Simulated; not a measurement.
**KTiO2F (P4/mmm): equation of state with a fit in Python**

Wanted for KTiO2F (P4/mmm): an equation of state with a fit.

Program: an electronic-structure code through its Python package. Level of theory: DFT LDA, plane waves, PAW. These are calculated values, not measurements.

## (1) The system

It takes space group P4/mmm (No. 123, tetragonal). Conventional cell: a = 3.876 Å, b = 3.876 Å, c = 4.185 Å, α = 90.00°, β = 90.00°, γ = 90.00°. K (site symmetry 4/mmm) is surrounded by 4 F at 2.74 Å and 8 O at 2.85 Å. Ti (site symmetry 4/mmm) has 4 O at 1.94 Å and 2 F at 2.09 Å as nearest neighbours. O (site symmetry mmm) is surrounded by 2 Ti at 1.94 Å. F (site symmetry 4/mmm) has 2 Ti at 2.09 Å and 4 K at 2.74 Å as nearest neighbours.

The script holds or builds the structure itself.

## (2) The script

The input, eos_ktio2f.py:

```python
import dft
import numpy as np

vectors0 = np.array([
    [3.87551, 0.0, 0.0],
    [0.0, 3.87551, 0.0],
    [0.0, 0.0, 4.1848],
])
sites = [
    ("K", [0.0, 0.0, 0.0]),
    ("Ti", [0.5, 0.5, 0.5]),
    ("O", [0.5, 0.0, 0.5]),
    ("O", [0.0, 0.5, 0.5]),
    ("F", [0.5, 0.5, 0.0]),
]


def build(cell):
    crystal = dft.Crystal(lattice=dft.Lattice.of(cell))
    for symbol, position in sites:
        crystal = crystal.atom(symbol, position)
    return crystal


def main() -> None:
    volumes, energies = [], []
    for scale in np.linspace(0.88, 1.12, 7):
        cell = vectors0 * scale ** (1 / 3)
        setup = build(cell).calculation()
        setup = setup.functional("lda")
        setup = setup.occupations("fermi_dirac").basis(500)
        setup = setup.kpoints(6, 6, 6)
        data = setup.run(threads=1, backend="cpu").report
        volumes.append(abs(np.linalg.det(cell)) / len(sites))
        energies.append(data["free_energy_ev"] / len(sites))
        print(f"V = {volumes[-1]:8.4f} A^3/atom  F = {energies[-1]:.5f} eV/atom")

    x = np.array(volumes) ** (-2 / 3)
    poly = np.polynomial.Polynomial.fit(x, energies, 3).convert()
    roots = poly.deriv().roots()
    x0 = min((r.real for r in roots if abs(r.imag) < 1e-9 and poly.deriv(2)(r.real) > 0), key=lambda r: abs(r - x.mean()))
    v0 = x0 ** -1.5
    b0 = 4 / 9 * poly.deriv(2)(x0) * v0 ** (-7 / 3) * 160.21766
    b1 = 4 + 2 / 3 * x0 * poly.deriv(3)(x0) / poly.deriv(2)(x0)
    print(f"V0 = {v0:.4f} A^3/atom, B0 = {b0:.1f} GPa, dB/dP = {b1:.2f}")


if __name__ == "__main__":
    main()
```

## (3) The calls as engine input

The package turns the script's settings into the engine's input (first run):

```yaml
crystal:
  lattice:
    - [3.713839114049078, 0.0, 0.0]
    - [0.0, 3.713839114049078, 0.0]
    - [0.0, 0.0, 4.0102267635672675]
  atoms:
    - { symbol: K, position: [0.0, 0.0, 0.0] }
    - { symbol: Ti, position: [0.5, 0.5, 0.5] }
    - { symbol: O, position: [0.5, 0.0, 0.5] }
    - { symbol: O, position: [0.0, 0.5, 0.5] }
    - { symbol: F, position: [0.5, 0.5, 0.0] }
basis:
  ecutwfc: 500.0
kpoints:
  mp_grid:
    grid: [6, 6, 6]
hamiltonian:
  xc: lda
scf:
  occupations:
    method: fermi_dirac
```

## (4) Running it

The run is started by

```console
$ python eos_ktio2f.py
```

Log:

```text
V =  11.0623 A^3/atom  F = -1171.51300 eV/atom
V =  11.5651 A^3/atom  F = -1171.53218 eV/atom
V =  12.0680 A^3/atom  F = -1171.52766 eV/atom
V =  12.5708 A^3/atom  F = -1171.50439 eV/atom
V =  13.0736 A^3/atom  F = -1171.46635 eV/atom
V =  13.5764 A^3/atom  F = -1171.41668 eV/atom
V =  14.0793 A^3/atom  F = -1171.35793 eV/atom
V0 = 11.7055 A^3/atom, B0 = 164.0 GPa, dB/dP = 4.54
```

Run time: 13 s. Hardware: 1 thread of Intel Xeon 6975P-C (Granite Rapids), shared host; peak memory 0.48 GiB.

## (5) What changed from run to run

The engine's inputs for some of the other runs:

Run 2, against run 1:

```diff
@@ -3,3 +3,3 @@
-    - [3.713839114049078, 0.0, 0.0]
-    - [0.0, 3.713839114049078, 0.0]
-    - [0.0, 0.0, 4.0102267635672675]
+    - [3.769277721899438, 0.0, 0.0]
+    - [0.0, 3.769277721899438, 0.0]
+    - [0.0, 0.0, 4.070089719960668]
```

Run 5, against run 1:

```diff
@@ -3,3 +3,3 @@
-    - [3.713839114049078, 0.0, 0.0]
-    - [0.0, 3.713839114049078, 0.0]
-    - [0.0, 0.0, 4.0102267635672675]
+    - [3.9265094010991346, 0.0, 0.0]
+    - [0.0, 3.9265094010991346, 0.0]
+    - [0.0, 0.0, 4.239869473106678]
```

Run 6, against run 1:

```diff
@@ -3,3 +3,3 @@
-    - [3.713839114049078, 0.0, 0.0]
-    - [0.0, 3.713839114049078, 0.0]
-    - [0.0, 0.0, 4.0102267635672675]
+    - [3.976217328663003, 0.0, 0.0]
+    - [0.0, 3.976217328663003, 0.0]
+    - [0.0, 0.0, 4.293544404991585]
```

## (6) Run by run

From the records of these 7 runs:

```
run  volume (Å³/atom)  energy from run 2 (meV/atom)  SCF cycles  CPU time (s)
  1            11.062                         19.18           7           1.5
  2            11.565                          0.00           7           1.5
  3            12.068                          4.53           8           2.3
  4            12.571                         27.79           8           1.6
  5            13.074                         65.84           8           1.6
  6            13.576                        115.50           8           1.7
  7            14.079                        174.26           8           1.7
```

Energies are free energies F = E - TS of the smeared occupations. 

## (7) What came out

```
                      quantity            value
                 runs compared                7
               range of energy  174.26 meV/atom
lowest point, volume (Å³/atom)           11.565
      equilibrium volume (fit)    11.71 Å³/atom
            bulk modulus (fit)          164 GPa
```

A third-order Birch-Murnaghan fit through the 7 points has its minimum at 11.71 Å³ an atom, 6.9 % below the typed cell, with a bulk modulus of 164 GPa and dB/dP = 4.5. From that minimum the energy rises by 20.1 meV an atom on the compressed side and 175.2 meV on the expanded side. The window is off centre, so dB/dP is rough. Notes:
- Spin is left out of this run.
- Shape and fractional positions are held along the curve, so the bulk modulus is an upper value where they are free to relax.
- The structure comes from a database of computed cells and needn't be a stable or known phase.
